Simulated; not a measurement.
# SnO₂: a line through an energy map, part 2 of 2

One line of a two-coordinate grid on SnO₂ (Fd-3m, No. 227; 12 atoms in the cell): shift of Sn1 along [0 0 1] is varied, at shift of Sn1 along [1 0 0] = −0.534 Å.

DFT PBE, scalar-relativistic, plane waves, PAW.

### Step 9. The run at (−0.534 Å, 0.534 Å)

File input.yaml:

```yaml
crystal:
  lattice:
    - [0.0, 4.5220682583, 4.5220682583]
    - [4.5220682583, 0.0, 4.5220682583]
    - [4.5220682583, 4.5220682583, 0.0]
  atoms:
    - { symbol: Sn, position: [0.2430875585, 0.125, 0.5069124415] }
    - { symbol: Sn, position: [0.625, 0.125, 0.125] }
    - { symbol: Sn, position: [0.125, 0.625, 0.125] }
    - { symbol: Sn, position: [0.125, 0.125, 0.125] }
    - { symbol: O, position: [0.8910551956, 0.8910551956, 0.8910551956] }
    - { symbol: O, position: [0.8910551956, 0.3268344131, 0.8910551956] }
    - { symbol: O, position: [0.8910551956, 0.8910551956, 0.3268344131] }
    - { symbol: O, position: [0.3268344131, 0.8910551956, 0.8910551956] }
    - { symbol: O, position: [0.9231655869, 0.3589448044, 0.3589448044] }
    - { symbol: O, position: [0.3589448044, 0.3589448044, 0.9231655869] }
    - { symbol: O, position: [0.3589448044, 0.9231655869, 0.3589448044] }
    - { symbol: O, position: [0.3589448044, 0.3589448044, 0.3589448044] }
basis:
  ecutwfc: 420
kpoints:
  mp_grid: { grid: [6, 6, 6] }
hamiltonian:
  xc: pbe
  pseudopotentials: { kind: paw, paw: { folder: soft_1 } }
scf:
  occupations: { method: gaussian, width: 0.05 }
output:
  forces: true
  stress: true
  eigenvalues: true
  write_density: true
  write_potential: true
  elf: true
  volumetric_format: npy
```

The run is started by

```bash
dft run input.yaml --threads 4 --pin off --max-ram 8192MiB --backend cpu --events-out ev --progress --plain --runs-dir out
```

What it wrote:

```text
Warning: RAYON_NUM_THREADS=4 ignored (pool sized by the plan → 4); use --threads N
Engine: dft, aarch64-unknown-linux-gnu
Pseudopotentials: kind: paw
Pseudopotential: Sn, paw, valence charge 14, recommended cutoff 420 eV (normal), <dir>
Pseudopotential: O, paw, valence charge 6, recommended cutoff 420 eV (normal), <dir>
Functional definition: PBE
  parameter kappa = 0.804
  parameter beta = 0.06672455060314922
  exchange = pbe_x(kappa = kappa, mu = beta*pi^2/3)
  correlation = pbe_c(beta = beta)
Crystal: 12 atoms, lattice volume = 184.944 Å³
Basis set: ecut = 420 eV, 3695 PW (Γ), exchange–correlation on 90×90×90 points (8 copies of the dense FFT grid, shifted against one another)
Bands: 64, of which v1, the nominal top of the filled ones, is band 52 counted from 1 (51 counted from 0)
Symmetry: 2 space group operations
Space group: Cm (ITA 8), of the structure as read, at distance tolerance 5.7e-5 Å
k-points: 68 of 216 (time reversal used)
Non-local potential: Sn, projectors of the file, l = 0: 2, l = 1: 2, l = 2: 2, l = 3: 1
Non-local potential: O, projectors of the file, l = 0: 2, l = 1: 2, l = 2: 1
PAW form: soft (Blöchl's): semilocal exchange-correlation on the pseudo side does not see the compensation charge
PAW one-centre angular grid: Sn, 590 points (default); XC on 64 Gauss nodes
PAW one-centre angular grid: O, 110 points (default); XC on 64 Gauss nodes
Initial density: superposition of atomic densities (chi_scale 0.1, normalization cell, long waves kept (reshape's long-wave potential 0.18 eV rms))
Initial wavefunctions: pseudopotential atomic-orbital guess
Functional: x = pbe(κ = 0.804, μ = 0.2195149727645171), c = pbe(β = 0.06672455060314922)
SCF iter   1: F=—  HF=-28626.714778 eV  |F-HF|=—  |Δ(HF+E_count)|=         —  Δρ=6.74e-2  dr2=7.52e0  ethr=3.10e-3  ⟨swp⟩=6.1  Hψ=19664  notcnv=0  defer=73
preconditioner: auto → Resta (q_TF=auto, 2.479 Å⁻¹)  ε∞=3.1  [insulator: Δε(μ)=0.575 eV  Ē_g=19.166 eV  σ=0.050 eV  W_gap=1.00  n_scr=58 (ndim 8)  ℏωp=27.8 eV  f_vac=0.156  D(μ)=0.00/eV (n_scr^D=0)  ε∞_Penn≈3.1]
SCF iter   2: F=—  HF=-28624.999970 eV  |F-HF|=—  |Δ(HF+E_count)|=    1.71e0  Δρ=3.22e-2  dr2=1.49e0  ethr=3.10e-3  ⟨swp⟩=2.9  Hψ=9191  notcnv=0  defer=413
SCF iter   3: F=—  HF=-28624.801936 eV  |F-HF|=—  |Δ(HF+E_count)|=   1.98e-1  Δρ=1.79e-2  dr2=5.91e-1  ethr=1.43e-3  ⟨swp⟩=2.1  Hψ=5982  notcnv=0  defer=413
SCF iter   4: F=—  HF=-28624.733494 eV  |F-HF|=—  |Δ(HF+E_count)|=   6.84e-2  Δρ=8.03e-3  dr2=1.16e-1  ethr=5.69e-4  ⟨swp⟩=2.6  Hψ=7008  notcnv=0  defer=418
SCF iter   5: F=—  HF=-28624.726999 eV  |F-HF|=—  |Δ(HF+E_count)|=   6.50e-3  Δρ=2.59e-3  dr2=1.29e-2  ethr=1.12e-4  ⟨swp⟩=2.0  Hψ=5629  notcnv=0  defer=418
SCF iter   6: F=—  HF=-28624.731894 eV  |F-HF|=—  |Δ(HF+E_count)|=   4.90e-3  Δρ=1.42e-3  dr2=3.29e-3  ethr=1.24e-5  ⟨swp⟩=2.2  Hψ=6994  notcnv=0  defer=418
SCF iter   7: F=—  HF=-28624.733029 eV  |F-HF|=—  |Δ(HF+E_count)|=   1.14e-3  Δρ=4.96e-4  dr2=4.62e-4  ethr=3.16e-6  ⟨swp⟩=2.0  Hψ=5302  notcnv=0  defer=418
SCF iter   8: F=—  HF=-28624.733651 eV  |F-HF|=—  |Δ(HF+E_count)|=   6.21e-4  Δρ=1.31e-4  dr2=3.99e-5  ethr=4.44e-7  ⟨swp⟩=2.0  Hψ=5551  notcnv=0  defer=418
SCF iter   9: F=—  HF=-28624.733808 eV  |F-HF|=—  |Δ(HF+E_count)|=   1.58e-4  Δρ=1.18e-4  dr2=2.34e-5  ethr=3.84e-8  ⟨swp⟩=2.3  Hψ=5967  notcnv=0  defer=418
SCF iter  10: F=—  HF=-28624.733809 eV  |F-HF|=—  |Δ(HF+E_count)|=   2.44e-7  Δρ=3.27e-5  dr2=2.05e-6  ethr=2.25e-8  ⟨swp⟩=2.0  Hψ=5766  notcnv=0  defer=418
SCF iter  11: F=—  HF=-28624.733811 eV  |F-HF|=—  |Δ(HF+E_count)|=   2.81e-6  Δρ=2.09e-5  dr2=7.60e-7  ethr=1.97e-9  ⟨swp⟩=2.1  Hψ=6046  notcnv=0  defer=418
SCF iter  12: F=-28624.733811 eV  HF=-28624.733811 eV  |F-HF|=1.55e-9  |Δ(HF+E_count)|=   6.57e-8  Δρ=6.61e-6  dr2=7.76e-8  ethr=9.62e-11  ⟨swp⟩=19.4  Hψ=40302  notcnv=0
SCF 1 converged in 12 iterations: F = -28624.733811 eV  dr2 = 7.76e-8
SCF converged after 12 iterations
Free energy (F): -28624.733811 eV
Harris-Foulkes:  -28624.733811 eV  (|F-HF|=1.55e-9)
Internal energy: -28624.733169 eV  (E = F + TS)
E sigma→0 (E₀):  -28624.733490 eV
Entropy (-TS):   -0.000643 eV (-0.054 meV/atom)
Fermi energy:    6.605603 eV
--- Per-component energies (eV) ---
  E_band       = -651.270774
  E_kinetic    = 2036.646643
  E_local      = -10047.617172  (includes V_loc(G=0)·N_el)
  E_nonlocal   = 1006.213982
  E_hartree    = 4531.505748
  E_xc         = -1074.388367
  E_vxc        = -1050.524810  (∫ρ·V_xc dr)
  E_paw        = -18794.056571  (= ΣΔE_a)
  E_vpaw       = -1659.009360  (= ΣTr[D̂ρ^β])
  E_aug_tail   = 0.007142  (compensation charges beyond the density's cutoff)
  E_ewald      = -6283.044574
  E_smearing   = -0.000643  (= −TS)
  E_closure    = 0.000000  (closes the sum)
  Σ components = -28624.733811   (vs F -28624.733811, Δ=0.00e0)
--- Forces (eV/Å), atoms counted from 1 ---
  atom   1  Sn    20.17850117     6.00233995   -20.17850117
  atom   2  Sn    -8.03566908     0.09011486     8.03566908
  atom   3  Sn     0.64107322    -4.21937797     1.30094703
  atom   4  Sn    -1.30094703    -4.21937797    -0.64107322
  atom   5  O      0.32049712     0.65943644    -0.44349248
  atom   6  O      0.44349248     0.65943644    -0.32049712
  atom   7  O      0.43148611     0.55364265    -0.43148611
  atom   8  O     -0.38851647     0.09985489     0.38851647
  atom   9  O     -0.66180637     1.12853194     0.66180637
  atom  10  O      0.23697733     0.82072504    -0.23697733
  atom  11  O    -15.64198540    -0.78765292    -3.77686565
  atom  12  O      3.77686565    -0.78765292    15.64198540
  max |Σ_I F_I| component: 3.13e-5 eV/Å
--- Stress (GPa, compression-positive) ---
       27.994949       1.190379       7.298720
        1.190380       0.760640      -1.190380
        7.298720      -1.190379      27.994949
  P = ⅓ Tr σ = 18.9168 GPa (189.168 kbar)
--- Band table (eV; the first three rows and the last of 68) ---
  k-point 0: bands = ["-18.2762", "-17.7620", "-16.1181", "-15.6526", "-15.5168", "-15.4457", "-15.1347", "-15.0693", "-14.9407", "-14.9043", "-14.8446", "-14.7590", "-14.6646", "-14.6125", "-14.5742", "-14.5530", "-14.5165", "-14.4991", "-14.4604", "-14.4012", "-13.4552", "-11.6543", "-11.3288", "-11.2172", "-10.9764", "-9.7938", "-9.3000", "-9.1285", "-2.2147", "-1.3523", "-1.1379", "-0.4823", "0.1027", "0.7272", "1.9448", "1.9688", "2.2478", "2.3375", "2.4506", "3.2193", "3.4929", "3.5925", "3.8627", "4.4481", "4.5012", "4.7091", "5.1099", "5.1155", "5.3953", "5.5327", "6.0476", "6.5571", "6.5851", "9.8485", "10.2359", "10.3468", "10.6515", "11.3349", "11.7835", "13.0246", "14.6155", "15.6677", "15.7061", "16.2241"]
  k-point 1: bands = ["-18.2748", "-17.7605", "-16.1136", "-15.6569", "-15.5067", "-15.4448", "-15.1396", "-15.0686", "-14.9439", "-14.9043", "-14.8516", "-14.7638", "-14.6655", "-14.6115", "-14.5737", "-14.5533", "-14.5172", "-14.5000", "-14.4616", "-14.4013", "-13.4446", "-11.6504", "-11.3084", "-11.2837", "-10.9243", "-9.8051", "-9.3103", "-9.1505", "-2.1516", "-1.3192", "-1.0543", "-0.4411", "0.1744", "0.7704", "1.8929", "1.9157", "2.2170", "2.3083", "2.4562", "3.1277", "3.4635", "3.4792", "3.8609", "4.3614", "4.4887", "4.7011", "4.9779", "5.0815", "5.3082", "5.3504", "6.0383", "6.5500", "7.0389", "9.8954", "10.3318", "10.3479", "10.7681", "11.5050", "11.9833", "13.0923", "14.5020", "15.5933", "15.6997", "16.0547"]
  k-point 2: bands = ["-18.2720", "-17.7576", "-16.1045", "-15.6638", "-15.4885", "-15.4429", "-15.1494", "-15.0675", "-14.9497", "-14.9043", "-14.8673", "-14.7718", "-14.6673", "-14.6095", "-14.5729", "-14.5540", "-14.5186", "-14.5020", "-14.4637", "-14.4016", "-13.4225", "-11.6379", "-11.4030", "-11.2668", "-10.8293", "-9.8453", "-9.3233", "-9.1954", "-2.0228", "-1.2506", "-0.8806", "-0.3173", "0.3393", "0.8537", "1.6900", "1.7251", "2.1936", "2.2567", "2.4768", "2.9304", "3.3526", "3.4488", "3.8806", "4.2368", "4.4501", "4.5489", "4.7727", "5.0185", "5.1324", "5.1580", "6.0163", "6.5355", "7.8416", "9.8851", "10.3164", "10.5207", "10.9106", "12.0622", "12.4356", "13.2655", "14.1614", "15.4825", "15.5440", "15.8563"]
  k-point 67: bands = ["-18.2686", "-17.7532", "-16.1202", "-15.6246", "-15.4516", "-15.2529", "-15.1406", "-15.0999", "-15.0439", "-14.9177", "-14.8707", "-14.8298", "-14.7058", "-14.6596", "-14.5852", "-14.5764", "-14.5324", "-14.5306", "-14.4718", "-14.4049", "-13.3638", "-11.7033", "-11.2467", "-11.1702", "-10.8325", "-9.8814", "-9.5116", "-9.1932", "-1.5607", "-1.1272", "-0.9492", "-0.2803", "0.5364", "0.8846", "1.6592", "1.7071", "1.8055", "2.3122", "2.5574", "2.9996", "3.1276", "3.3960", "3.6476", "3.7997", "4.3689", "4.4781", "4.6950", "4.7998", "5.2182", "5.2472", "5.6038", "6.5133", "8.7237", "9.4664", "10.6294", "10.7953", "12.2280", "12.5561", "13.1557", "13.1621", "13.7819", "14.7818", "14.8417", "15.1907"]
```

Run time: 55 s. Hardware: 4 threads of Arm Neoverse N1, shared host; peak memory 0.9 GiB.

The maps below are laid out on this run's own conventional cell (a, b, c = 11.077, 6.395, 6.395 Å).

Density in a lattice plane of the grid's cell (edges 11.08 and 6.40 Å, at 0.000 of the third edge), which holds Sn and O.

Values in e/Å³, 6 rows by 12 columns:
```
0.45 5.37 0.47 0.01 0.01 0.02 0.07 2.20 0.89 0.03 0.10 0.30
0.29 0.09 0.01 0.01 0.01 0.01 0.03 0.05 0.02 0.07 3.09 7.76
0.09 0.09 0.41 0.07 0.01 0.01 0.00 0.05 0.77 0.59 2.85 0.38
0.35 5.47 1.79 0.04 0.01 0.01 0.03 2.31 4.36 0.21 0.86 5.65
0.30 0.60 0.15 0.04 0.01 0.01 0.06 0.35 0.21 0.33 6.50 1.16
0.08 0.59 1.62 0.07 0.01 0.01 0.04 0.37 4.10 0.43 0.12 0.10
```
Columns run along the first of these edges and rows up along the second, over one cell in 12 and 6 even steps from the bottom left corner. Atoms in the plane (fractional): Sn at (0.88, 0.24), Sn at (0.88, 0.62), O at (0.11, 0.89), O at (0.11, 0.33), O at (0.64, 0.92), O at (0.64, 0.36).

ELF in the same plane.

Values, 6 rows by 12 columns:
```
0.33 0.63 0.81 0.01 0.01 0.01 0.17 0.85 0.82 0.02 0.07 0.16
0.25 0.28 0.01 0.01 0.00 0.00 0.15 0.29 0.01 0.07 0.12 0.01
0.10 0.28 0.82 0.39 0.00 0.00 0.00 0.31 0.82 0.35 0.12 0.20
0.21 0.61 0.75 0.06 0.00 0.00 0.16 0.85 0.64 0.16 0.20 0.05
0.43 0.58 0.11 0.05 0.00 0.00 0.16 0.44 0.13 0.18 0.03 0.18
0.03 0.58 0.77 0.36 0.00 0.01 0.02 0.48 0.68 0.50 0.12 0.06
```
Columns run along the first of these edges and rows up along the second, over one cell in 12 and 6 even steps from the bottom left corner. Atoms in the plane (fractional): Sn at (0.88, 0.24), Sn at (0.88, 0.62), O at (0.11, 0.89), O at (0.11, 0.33), O at (0.64, 0.92), O at (0.64, 0.36).

Both are smooth fields of the valence electrons: close to the nuclei they are not physical.

The highest ELF values outside the cores: 0.89 beside O, off the lines to its neighbours, 0.6 Å from O; 0.85 in the shell around O, 0.6 Å from O.

Energy on the map's scale: 9.3 eV.

### Step 10. The line in numbers

The summary covers parts 1 to 2.

```
shift of Sn1 along [0 0 1] (Å)  step  energy (eV)  slope (eV per Å)  pressure (GPa)  band gap on the k-mesh (eV)  largest force on an atom (eV/Å)
                        −0.890     –         12.8               −43            19.6                         0.00                               48
                        −0.712     –          7.2               −22            12.2                         0.24                               22
                        −0.534     3          4.7                −8             8.3                         0.59                               11
                        −0.356     4          4.0                −1             7.2                         0.74                               16
                        −0.178     5          4.2                 3             7.8                         0.76                               22
                         0.000     6          4.8                 4             9.2                         0.69                               26
                         0.178     7          5.6                 5            11.1                         0.54                               27
                         0.356     8          6.8                 9            14.0                         0.30                               27
                         0.534     9          9.3                20            18.9                         0.00                               29
                         0.712     –         14.6                42            27.1                         0.00                               44
                         0.890     –         25.2                82            40.9                         0.00                               83
```

Energies count from the relaxed crystal. Rows without a step come from runs not printed here or follow by symmetry. Slopes come from the forces (and the stress, where the cell changes), not from differences of energies.

The lowest point of the line is at −0.356 Å, 4.0 eV from the zero. Energies and slopes round the minimum, fitted together, put the minimum at −0.3275 Å, with a curvature of about 24 eV per Å². The well is lopsided: two grid steps out, the energy rises by 3.2 eV towards smaller values and 0.8 eV towards larger ones. The highest point computed, at 0.890 Å, lies 21.2 eV above the lowest. The gap on the mesh reads zero on part of the line; semilocal functionals close small gaps early. This is one cut through a surface in two coordinates; the map's lowest point lies off it. A rigid map gives upper bounds: relaxing the other coordinates can only lower a point. The host is rigid and the atom is kept to this plane, so wells and barriers of the map are not those of diffusion. The gap on the mesh closes on part of the grid. Where forces pass 15 eV/Å atoms stand far too close, the PAW spheres overlap strongly and those numbers are rough.

Counted by bands, a gap of 0.03 eV stays open on the mesh in one run that reads as metallic: the smearing reaches across it.
